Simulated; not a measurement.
# GeNH (triplet): from Hartree-Fock to the top rungs at distance Ge1–N2 = 2.614 Å, cc-pVDZ

How much of the correlation energy of GeNH (triplet) does each wave-function method recover here?

Method: cc-pVDZ, core rule «outside noble gas», up to 15 orbitals frozen; program: unnamed code, Gaussian basis.

The runs, in order: UHF; CCSD(T) on ROHF; CCSD(T) on UHF; BCCD(T) on ROHF; CISD as a restricted active space (open shells left free, so some higher excitations enter); CCSDT(Q) on ROHF; CCSDT(Q) on UHF; CCSDTQ on ROHF; CASSCF and MRCISD+Q, 4 electrons in 4 orbitals; CASSCF and NEVPT2, 4 electrons in 4 orbitals; CASSCF and MRCISD+Q, 10 electrons in 9 orbitals; CASSCF and MRCISD+Q(relaxed), 10 electrons in 9 orbitals; CASSCF and NEVPT2, 10 electrons in 9 orbitals.

7 further runs of the same task are left out: 4 for a known fault of the program, 3 set aside as unsound or not needed. Runs told in other sessions of the task aren't counted.

## 1. The system

The geometry derives from a PBE0/def2-TZVP stationary point (not a proven minimum). One bond is set to the value named and the two fragments are kept rigid. No spin-orbit coupling is included. The filled d shell of Ge may be among the frozen orbitals whatever the setting's name suggests.

3 atoms, charge 0, spin multiplicity 3.

Atoms are counted from 1 here; the program's logs count them from 0.

Bond lengths: N2–H3 1.024 Å.

In the tables R marks a restricted open-shell determinant and U an unrestricted one; 'pair' is the active space of 4 electrons in 4 orbitals; 'valence' is the active space of 10 electrons in 9 orbitals; energies count from the table's Hartree-Fock row.

## 2. UHF

File in.yaml:

```yaml
crystal:
  periodic: [false, false, false]
  atoms:
    - {symbol: Ge, position_ang: [0.000000, -0.155807, 1.924902]}
    - {symbol: N, position_ang: [0.000000, -0.350390, -0.681846]}
    - {symbol: H, position_ang: [0.000000, 0.506196, -1.243057]}
basis:
  gaussian: {orbitals: cc-pVDZ}
magnetization: {spin_polarized: true, initial_magnetization: 2}
hamiltonian: {xc: hf}
output: {orbitals: {seedname: orbitals}}
```

Launch:

```
dft run in.yaml --threads 1 --pin off --events-out ev --progress --plain --max-ram 4096MiB --backend cpu
```

Output:

```text
Functional definition: HF
  name "HF"
  cite "Fock, Z. Phys. 61, 126 (1930) doi:10.1007/BF01340294"
  parent pbe
  exchange = exact_x
  correlation = 0
509 factors; integrals over basis functions are off by at most 1.1e-3 eV
mean field evaluation 1: about -57963.8924 eV, gradient 1.8e1 eV
mean field evaluation 2: about -57963.8930 eV, gradient 1.8e1 eV
mean field evaluation 4: about -57966.1290 eV, gradient 2.1e0 eV
mean field evaluation 8: about -57966.0822 eV, gradient 1.6e0 eV
mean field evaluation 16: about -57966.9111 eV, gradient 8.0e-1 eV
mean field evaluation 32: about -57967.1140 eV, gradient 1.9e-4 eV
mean field evaluation 64: about -57967.0661 eV, gradient 6.1e-6 eV
mean field evaluation 96: about -57967.0937 eV, gradient 1.1e-1 eV
mean field evaluation 128: about -57965.3487 eV, gradient 9.7e0 eV
mean field evaluation 160: about -57966.5623 eV, gradient 2.9e-1 eV
mean field evaluation 192: about -57964.9195 eV, gradient 1.4e0 eV
mean field evaluation 224: about -57967.0551 eV, gradient 2.6e-1 eV
mean field evaluation 256: about -57966.8543 eV, gradient 2.4e-1 eV
mean field evaluation 288: about -57964.9417 eV, gradient 7.2e0 eV
mean field evaluation 320: about -57966.4416 eV, gradient 7.7e-1 eV
mean field evaluation 352: about -57965.7858 eV, gradient 2.3e-1 eV
mean field evaluation 384: about -57964.8033 eV, gradient 8.7e-1 eV
mean field evaluation 416: about -57966.5145 eV, gradient 3.7e-1 eV
mean field evaluation 448: about -57966.1063 eV, gradient 4.1e-1 eV
mean field evaluation 480: about -57966.0555 eV, gradient 4.1e0 eV
mean field -57967.11395459 eV, -2130.2521463102 hartree, gradient 5.7e-6 eV, S^2 2.940047; 11 other end points of the search recorded, 0 dependent functions left out
reference -57967.11395459 eV, -2130.2521463102 hartree; 21, 19 occupied and 25, 27 virtual orbitals, 509 factors
Total energy: -57967.11395459 eV, -2130.2521463102 hartree
```

It took 7 s on 1 thread of AMD EPYC 7R13, shared host.

From the report: ⟨S²⟩ of the determinant 2.940 (pure triplet: 2.00). The determinant of HF (⟨S²⟩ 2.94) is far from a pure spin state, so its energy mixes those of several spin states; that is harmless only where they are near-degenerate.

## 3. CCSD(T) on ROHF

in.yaml, as its differences from that of step 2:

```diff
@@ -8,4 +8,3 @@
   gaussian: {orbitals: cc-pVDZ}
-magnetization: {spin_polarized: true, initial_magnetization: 2}
-hamiltonian: {xc: hf}
-output: {orbitals: {seedname: orbitals}}
+magnetization: {spin_polarized: false, initial_magnetization: 2}
+correlation: {method: ccsd_t, electrons: outside_noble_gas}
```

Launched as before.

Output, shortened:

```text
Functional definition: HF
  name "HF"
  cite "Fock, Z. Phys. 61, 126 (1930) doi:10.1007/BF01340294"
  parent pbe
[...]
509 factors; integrals over basis functions are off by at most 1.1e-3 eV
[...]
mean field -57965.94161196 eV, -2130.2090635129 hartree, gradient 7.4e-10 eV, S^2 2.000000; 24 other end points of the search recorded, 0 dependent functions left out
[...]
determinant -57965.94161196 eV, -2130.2090635129 hartree, with singles and doubles -57972.48569959 eV, -2130.4495542976 hartree
determinant -57965.93028181 eV, -2130.2086471379 hartree, with singles and doubles -57972.45914920 eV, -2130.4485785888 hartree
determinant -57965.61414980 eV, -2130.1970295007 hartree, with singles and doubles -57971.11805632 eV, -2130.3992943345 hartree
determinant -57965.57610485 eV, -2130.1956313747 hartree, with singles and doubles -57971.40845570 eV, -2130.4099663149 hartree
[...]
determinant -57963.19584482 eV, -2130.1081584317 hartree, with singles and doubles -57969.95256780 eV, -2130.3564634215 hartree
determinant -57965.94161196 eV, -2130.2090635129 hartree, with singles and doubles -57972.50882712 eV, -2130.4504042189 hartree
determinant -57965.93028181 eV, -2130.2086471379 hartree, with singles and doubles -57972.47009716 eV, -2130.4489809189 hartree
[...]
unrestricted determinant -57967.11395459 eV, -2130.2521463102 hartree, S^2 2.9400
15 core orbitals not correlated: weight in the atoms' cores, before any rotation towards them, 1.000 or more for the frozen orbitals, at most 0.000 for the correlated occupied ones
reference -57965.94161196 eV, -2130.2090635129 hartree; 6, 4 occupied and 25, 27 virtual orbitals, 509 factors
second order -5.46178284 eV of doubles, -0.12808498 eV of singles
cycle   1  -6.56721400 eV  change    1.2e-6 eV  update   6.0e-6
perturbative correction -0.30315113 eV, -0.0111405987 hartree
Total energy: -57972.81197709 eV, -2130.4615447748 hartree
```

Wall time 29 s (1 thread of AMD EPYC 7R13, shared host).

From the report: correlation -6.8704 eV; T1 0.048; largest double amplitude 0.19.

## 4. CCSD(T) on UHF

in.yaml, as its differences from that of step 3:

```diff
@@ -8,3 +8,3 @@
   gaussian: {orbitals: cc-pVDZ}
-magnetization: {spin_polarized: false, initial_magnetization: 2}
+magnetization: {spin_polarized: true, initial_magnetization: 2}
 correlation: {method: ccsd_t, electrons: outside_noble_gas}
```

The command is unchanged.

Output, shortened:

```text
Functional definition: HF
  name "HF"
  cite "Fock, Z. Phys. 61, 126 (1930) doi:10.1007/BF01340294"
  parent pbe
[...]
509 factors; integrals over basis functions are off by at most 1.1e-3 eV
[...]
mean field -57967.11395459 eV, -2130.2521463102 hartree, gradient 1.5e-6 eV, S^2 2.940047; 37 other end points of the search recorded, 0 dependent functions left out
determinant -57967.11395459 eV, -2130.2521463102 hartree, with singles and doubles -57972.37058476 eV, -2130.4453239060 hartree
determinant -57967.06611667 eV, -2130.2503882991 hartree, with singles and doubles -57972.16942501 eV, -2130.4379314212 hartree
determinant -57966.87412868 eV, -2130.2433328707 hartree, with singles and doubles -57972.39723374 eV, -2130.4463032377 hartree
determinant -57966.61777032 eV, -2130.2339118746 hartree, with singles and doubles -57972.25264915 eV, -2130.4409898521 hartree
[...]
determinant -57966.41377743 eV, -2130.2264152741 hartree, with singles and doubles -57972.40000612 eV, -2130.4464051208 hartree
determinant -57966.12842276 eV, -2130.2159286834 hartree, with singles and doubles -57972.50503630 eV, -2130.4502649089 hartree
determinant -57966.10563771 eV, -2130.2150913482 hartree, with singles and doubles -57972.46867036 eV, -2130.4489284851 hartree
15 core orbitals not correlated: weight in the atoms' cores, before any rotation towards them, 1.000 or more for the frozen orbitals, at most 0.000 for the correlated occupied ones
reference -57966.12842277 eV, -2130.2159286838 hartree; 6, 4 occupied and 25, 27 virtual orbitals, 509 factors
second order -5.37048163 eV of doubles, -0.00000000 eV of singles
cycle   1  -6.37661731 eV  change   -3.8e-6 eV  update   4.5e-5
[...]
cycle   3  -6.37661032 eV  change   -1.7e-6 eV  update   8.3e-6
perturbative correction -0.29969813 eV, -0.0110137030 hartree
Total energy: -57972.80473121 eV, -2130.4612784937 hartree
```

Wall time 37 s (1 thread of AMD EPYC 7R13, shared host).

From the report: ⟨S²⟩ of the determinant 2.032 (pure triplet: 2.00); correlation -6.6763 eV; T1 0.049; largest double amplitude 0.19.

## 5. BCCD(T) on ROHF

in.yaml, as its differences from that of step 4:

```diff
@@ -8,3 +8,3 @@
   gaussian: {orbitals: cc-pVDZ}
-magnetization: {spin_polarized: true, initial_magnetization: 2}
-correlation: {method: ccsd_t, electrons: outside_noble_gas}
+magnetization: {spin_polarized: false, initial_magnetization: 2}
+correlation: {method: bccd_t, electrons: outside_noble_gas}
```

Launched as before.

Output, shortened:

```text
Functional definition: HF
  name "HF"
  cite "Fock, Z. Phys. 61, 126 (1930) doi:10.1007/BF01340294"
  parent pbe
[...]
509 factors; integrals over basis functions are off by at most 1.1e-3 eV
[...]
mean field -57965.94161196 eV, -2130.2090635129 hartree, gradient 7.4e-10 eV, S^2 2.000000; 24 other end points of the search recorded, 0 dependent functions left out
[...]
determinant -57965.94161196 eV, -2130.2090635129 hartree, with singles and doubles -57972.48569959 eV, -2130.4495542976 hartree
determinant -57965.93028181 eV, -2130.2086471379 hartree, with singles and doubles -57972.45914920 eV, -2130.4485785888 hartree
determinant -57965.61414980 eV, -2130.1970295007 hartree, with singles and doubles -57971.11805632 eV, -2130.3992943345 hartree
determinant -57965.57610485 eV, -2130.1956313747 hartree, with singles and doubles -57971.40845570 eV, -2130.4099663149 hartree
[...]
determinant -57963.19584482 eV, -2130.1081584317 hartree, with singles and doubles -57969.95256780 eV, -2130.3564634215 hartree
determinant -57965.94161196 eV, -2130.2090635129 hartree, with singles and doubles -57972.50882712 eV, -2130.4504042189 hartree
determinant -57965.93028181 eV, -2130.2086471379 hartree, with singles and doubles -57972.47009716 eV, -2130.4489809189 hartree
[...]
unrestricted determinant -57967.11395459 eV, -2130.2521463102 hartree, S^2 2.9400
15 core orbitals not correlated: weight in the atoms' cores, before any rotation towards them, 1.000 or more for the frozen orbitals, at most 0.000 for the correlated occupied ones
reference -57965.94161196 eV, -2130.2090635129 hartree; 6, 4 occupied and 25, 27 virtual orbitals, 509 factors
second order -5.46178284 eV of doubles, -0.12808498 eV of singles
cycle   1  -6.53831293 eV  change    2.9e-2 eV  update   3.9e-2
[...]
cycle  21  -6.55335114 eV  change    1.6e-6 eV  update   8.0e-6
perturbative correction -0.29197099 eV, -0.0107297360 hartree
Total energy: -57972.78693408 eV, -2130.4606244611 hartree
```

Run time: 30 s. Hardware: 1 thread of AMD EPYC 7R13, shared host.

From the report: correlation -6.8453 eV; largest double amplitude 0.17.

## 6. CISD as a restricted active space (open shells left free, so some higher excitations enter)

in.yaml, as its differences from that of step 5:

```diff
@@ -9,2 +9,2 @@
 magnetization: {spin_polarized: false, initial_magnetization: 2}
-correlation: {method: bccd_t, electrons: outside_noble_gas}
+correlation: {active_space: {ras: {orbitals: [4, 2, 25], electrons: 10, max_holes: 2, max_particles: 2}, fixed_orbitals: true}}
```

The command is unchanged.

Output, shortened:

```text
Functional definition: HF
  name "HF"
  cite "Fock, Z. Phys. 61, 126 (1930) doi:10.1007/BF01340294"
  parent pbe
[...]
509 factors; integrals over basis functions are off by at most 1.1e-3 eV
[...]
mean field -57965.94161196 eV, -2130.2090635129 hartree, gradient 7.4e-10 eV, S^2 2.000000; 18 other end points of the search recorded, 0 dependent functions left out
reference -57965.94161196 eV, -2130.2090635129 hartree; 21, 19 occupied and 25, 27 virtual orbitals, 509 factors
state -57971.94455643 eV, -2130.4296676535 hartree
Total energy: -57971.94455643 eV, -2130.4296676535 hartree
```

Wall time 8 s (1 thread of AMD EPYC 7R13, shared host).

From the report: 50,073 determinants.

## 7. CCSDT(Q) on ROHF

in.yaml, as its differences from that of step 6:

```diff
@@ -9,2 +9,2 @@
 magnetization: {spin_polarized: false, initial_magnetization: 2}
-correlation: {active_space: {ras: {orbitals: [4, 2, 25], electrons: 10, max_holes: 2, max_particles: 2}, fixed_orbitals: true}}
+correlation: {method: ccsdt_q, electrons: outside_noble_gas}
```

Same command.

Output, shortened:

```text
Functional definition: HF
  name "HF"
  cite "Fock, Z. Phys. 61, 126 (1930) doi:10.1007/BF01340294"
  parent pbe
[...]
864 factors; integrals over basis functions are off by at most 1.7e-7 eV
[...]
mean field -57965.94167431 eV, -2130.2090658045 hartree, gradient 1.5e-6 eV, S^2 2.000000; 23 other end points of the search recorded, 0 dependent functions left out
[...]
determinant -57965.94167431 eV, -2130.2090658045 hartree, with singles and doubles -57972.48575509 eV, -2130.4495563373 hartree
determinant -57965.93034281 eV, -2130.2086493794 hartree, with singles and doubles -57972.45920156 eV, -2130.4485805133 hartree
determinant -57965.61421954 eV, -2130.1970320635 hartree, with singles and doubles -57971.11812665 eV, -2130.3992969192 hartree
determinant -57965.57618140 eV, -2130.1956341879 hartree, with singles and doubles -57971.40852695 eV, -2130.4099689335 hartree
[...]
determinant -57963.19591981 eV, -2130.1081611876 hartree, with singles and doubles -57969.95239754 eV, -2130.3564571645 hartree
determinant -57965.94167431 eV, -2130.2090658045 hartree, with singles and doubles -57972.50888094 eV, -2130.4504061968 hartree
determinant -57965.93034281 eV, -2130.2086493794 hartree, with singles and doubles -57972.47014940 eV, -2130.4489828388 hartree
[...]
unrestricted determinant -57967.11402188 eV, -2130.2521487832 hartree, S^2 2.9400
15 core orbitals not correlated: weight in the atoms' cores, before any rotation towards them, 1.000 or more for the frozen orbitals, at most 0.000 for the correlated occupied ones
reference -57965.94167431 eV, -2130.2090658045 hartree; 6, 4 occupied and 25, 27 virtual orbitals, 864 factors
second order -5.46179589 eV of doubles, -0.12808429 eV of singles
cycle   1  -6.08762803 eV  change   -5.0e-1 eV  update   1.1e-1
[...]
cycle  58  -6.97749984 eV  change    2.1e-7 eV  update   2.2e-7
perturbative correction -0.05671478 eV, -0.0020842298 hartree
Total energy: -57972.97588894 eV, -2130.4675684240 hartree
```

Wall time 56 s (1 thread of AMD EPYC 7R13, shared host); peak memory 0.32 GiB.

From the report: correlation -7.0342 eV; T1 0.068; largest double amplitude 0.23.

## 8. CCSDT(Q) on UHF

in.yaml, as its differences from that of step 7:

```diff
@@ -8,3 +8,3 @@
   gaussian: {orbitals: cc-pVDZ}
-magnetization: {spin_polarized: false, initial_magnetization: 2}
+magnetization: {spin_polarized: true, initial_magnetization: 2}
 correlation: {method: ccsdt_q, electrons: outside_noble_gas}
```

The command is unchanged.

Output, shortened:

```text
Functional definition: HF
  name "HF"
  cite "Fock, Z. Phys. 61, 126 (1930) doi:10.1007/BF01340294"
  parent pbe
[...]
864 factors; integrals over basis functions are off by at most 1.7e-7 eV
[...]
mean field -57967.11402188 eV, -2130.2521487832 hartree, gradient 1.8e-8 eV, S^2 2.940049; 36 other end points of the search recorded, 0 dependent functions left out
determinant -57967.11402188 eV, -2130.2521487832 hartree, with singles and doubles -57972.37063898 eV, -2130.4453258983 hartree
determinant -57967.06618499 eV, -2130.2503908098 hartree, with singles and doubles -57972.16948456 eV, -2130.4379336096 hartree
determinant -57966.87419038 eV, -2130.2433351379 hartree, with singles and doubles -57972.39728613 eV, -2130.4463051629 hartree
determinant -57966.61784820 eV, -2130.2339147366 hartree, with singles and doubles -57972.25270221 eV, -2130.4409918021 hartree
[...]
determinant -57966.41384581 eV, -2130.2264177871 hartree, with singles and doubles -57972.40005835 eV, -2130.4464070402 hartree
determinant -57966.12848527 eV, -2130.2159309807 hartree, with singles and doubles -57972.50508778 eV, -2130.4502668005 hartree
determinant -57966.10569860 eV, -2130.2150935860 hartree, with singles and doubles -57972.46872169 eV, -2130.4489303714 hartree
15 core orbitals not correlated: weight in the atoms' cores, before any rotation towards them, 1.000 or more for the frozen orbitals, at most 0.000 for the correlated occupied ones
reference -57966.12848531 eV, -2130.2159309820 hartree; 6, 4 occupied and 25, 27 virtual orbitals, 864 factors
second order -5.37049413 eV of doubles, -0.00000000 eV of singles
cycle   1  -5.86813642 eV  change   -5.0e-1 eV  update   1.1e-1
[...]
cycle  56  -6.78934098 eV  change    3.4e-7 eV  update   2.6e-7
perturbative correction -0.06431230 eV, -0.0023634333 hartree
Total energy: -57972.98213858 eV, -2130.4677980942 hartree
```

Run time: 71 s. Hardware: 1 thread of AMD EPYC 7R13, shared host; peak memory 0.27 GiB.

From the report: ⟨S²⟩ of the determinant 2.032 (pure triplet: 2.00); correlation -6.8537 eV; T1 0.067; largest double amplitude 0.23.

## 9. CCSDTQ on ROHF

in.yaml, as its differences from that of step 8:

```diff
@@ -8,3 +8,3 @@
   gaussian: {orbitals: cc-pVDZ}
-magnetization: {spin_polarized: true, initial_magnetization: 2}
-correlation: {method: ccsdt_q, electrons: outside_noble_gas}
+magnetization: {spin_polarized: false, initial_magnetization: 2}
+correlation: {method: ccsdtq, electrons: outside_noble_gas}
```

Launch:

```
dft run in.yaml --threads 2 --pin off --events-out ev --progress --plain --max-ram 24576MiB --backend cuda --devices 0, --max-vram 18GiB
```

Output, shortened:

```text
Functional definition: HF
  name "HF"
  cite "Fock, Z. Phys. 61, 126 (1930) doi:10.1007/BF01340294"
  parent pbe
[...]
864 factors; integrals over basis functions are off by at most 1.7e-7 eV
[...]
mean field -57965.94167431 eV, -2130.2090658045 hartree, gradient 1.5e-6 eV, S^2 2.000000; 24 other end points of the search recorded, 0 dependent functions left out
[...]
determinant -57965.94167431 eV, -2130.2090658045 hartree, with singles and doubles -57972.48575430 eV, -2130.4495563082 hartree
determinant -57965.93034281 eV, -2130.2086493794 hartree, with singles and doubles -57972.45920160 eV, -2130.4485805146 hartree
determinant -57965.61421954 eV, -2130.1970320635 hartree, with singles and doubles -57971.11812154 eV, -2130.3992967315 hartree
determinant -57965.57618140 eV, -2130.1956341879 hartree, with singles and doubles -57971.40852478 eV, -2130.4099688536 hartree
[...]
determinant -57963.19591981 eV, -2130.1081611876 hartree, with singles and doubles -57969.95239291 eV, -2130.3564569945 hartree
determinant -57965.94167431 eV, -2130.2090658045 hartree, with singles and doubles -57972.50887940 eV, -2130.4504061399 hartree
determinant -57965.93034281 eV, -2130.2086493794 hartree, with singles and doubles -57972.47014821 eV, -2130.4489827951 hartree
unrestricted determinant -57967.11402188 eV, -2130.2521487832 hartree, S^2 2.9400
15 core orbitals not correlated: weight in the atoms' cores, before any rotation towards them, 1.000 or more for the frozen orbitals, at most 0.000 for the correlated occupied ones
reference -57965.94167431 eV, -2130.2090658045 hartree; 6, 4 occupied and 25, 27 virtual orbitals, 864 factors
second order -5.46179589 eV of doubles, -0.12808429 eV of singles
cycle   1  -6.08763103 eV  change   -5.0e-1 eV  update   1.1e-1
[...]
cycle  15  -7.03592051 eV  change    1.0e-7 eV  update   4.6e-7
Total energy: -57972.97759483 eV, -2130.4676311143 hartree
```

Run time: 2.3 min. Hardware: 1 × H100 (card shared with other runs) with 2 threads of AMD EPYC 7R13, shared host; peak host memory 1.2 GiB.

From the report: correlation -7.0359 eV; T1 0.077; largest double amplitude 0.30.

## 10. CASSCF and MRCISD+Q, 4 electrons in 4 orbitals

in.yaml, as its differences from that of step 9:

```diff
@@ -9,2 +9,2 @@
 magnetization: {spin_polarized: false, initial_magnetization: 2}
-correlation: {method: ccsdtq, electrons: outside_noble_gas}
+correlation: {method: fic_mrcisd_q, electrons: outside_noble_gas, active_space: {window: {electrons: 4, orbitals: 4}}}
```

Launch:

```
dft run in.yaml --threads 1 --pin off --events-out ev --progress --plain --max-ram 4096MiB --backend cpu
```

Output, shortened:

```text
Functional definition: HF
  name "HF"
  cite "Fock, Z. Phys. 61, 126 (1930) doi:10.1007/BF01340294"
  parent pbe
[...]
509 factors; integrals over basis functions are off by at most 1.1e-3 eV
[...]
mean field -57965.94161196 eV, -2130.2090635129 hartree, gradient 2.1e-6 eV, S^2 2.000000; 18 other end points of the search recorded, 0 dependent functions left out
reference -57965.94161196 eV, -2130.2090635129 hartree; 21, 19 occupied and 25, 27 virtual orbitals, 509 factors
state -57967.32618322 eV, -2130.2599455686 hartree
contracted CI cycle   1: correlation 0.00000000 eV, 0.0000000000 hartree, residual 1.94e1 eV
contracted CI cycle   2: correlation -4.94425348 eV, -0.1816979642 hartree, residual 2.76e0 eV
contracted CI cycle   3: correlation -5.07554184 eV, -0.1865227222 hartree, residual 8.01e-1 eV
contracted CI cycle   4: correlation -5.08913013 eV, -0.1870220826 hartree, residual 2.58e-1 eV
contracted CI cycle   5: correlation -5.09085620 eV, -0.1870855146 hartree, residual 1.15e-1 eV
contracted CI cycle   6: correlation -5.09121875 eV, -0.1870988382 hartree, residual 6.36e-2 eV
contracted CI cycle   7: correlation -5.09132156 eV, -0.1871026163 hartree, residual 2.52e-2 eV
contracted CI cycle   8: correlation -5.09133478 eV, -0.1871031020 hartree, residual 8.24e-3 eV
contracted CI cycle   9: correlation -5.09133620 eV, -0.1871031543 hartree, residual 3.22e-3 eV
contracted CI cycle  10: correlation -5.09133645 eV, -0.1871031634 hartree, residual 1.32e-3 eV
state -57967.32618322 eV, -2130.2599455686 hartree; corrected -57972.90299358 eV, -2130.4648895690 hartree
Total energy: -57972.90299358 eV, -2130.4648895690 hartree
```

Wall time 10 s (1 thread of AMD EPYC 7R13, shared host).

From the report: 20 determinants; active occupations 1.66, 1.03, 0.97, 0.34.

[end of part 1 of 2]
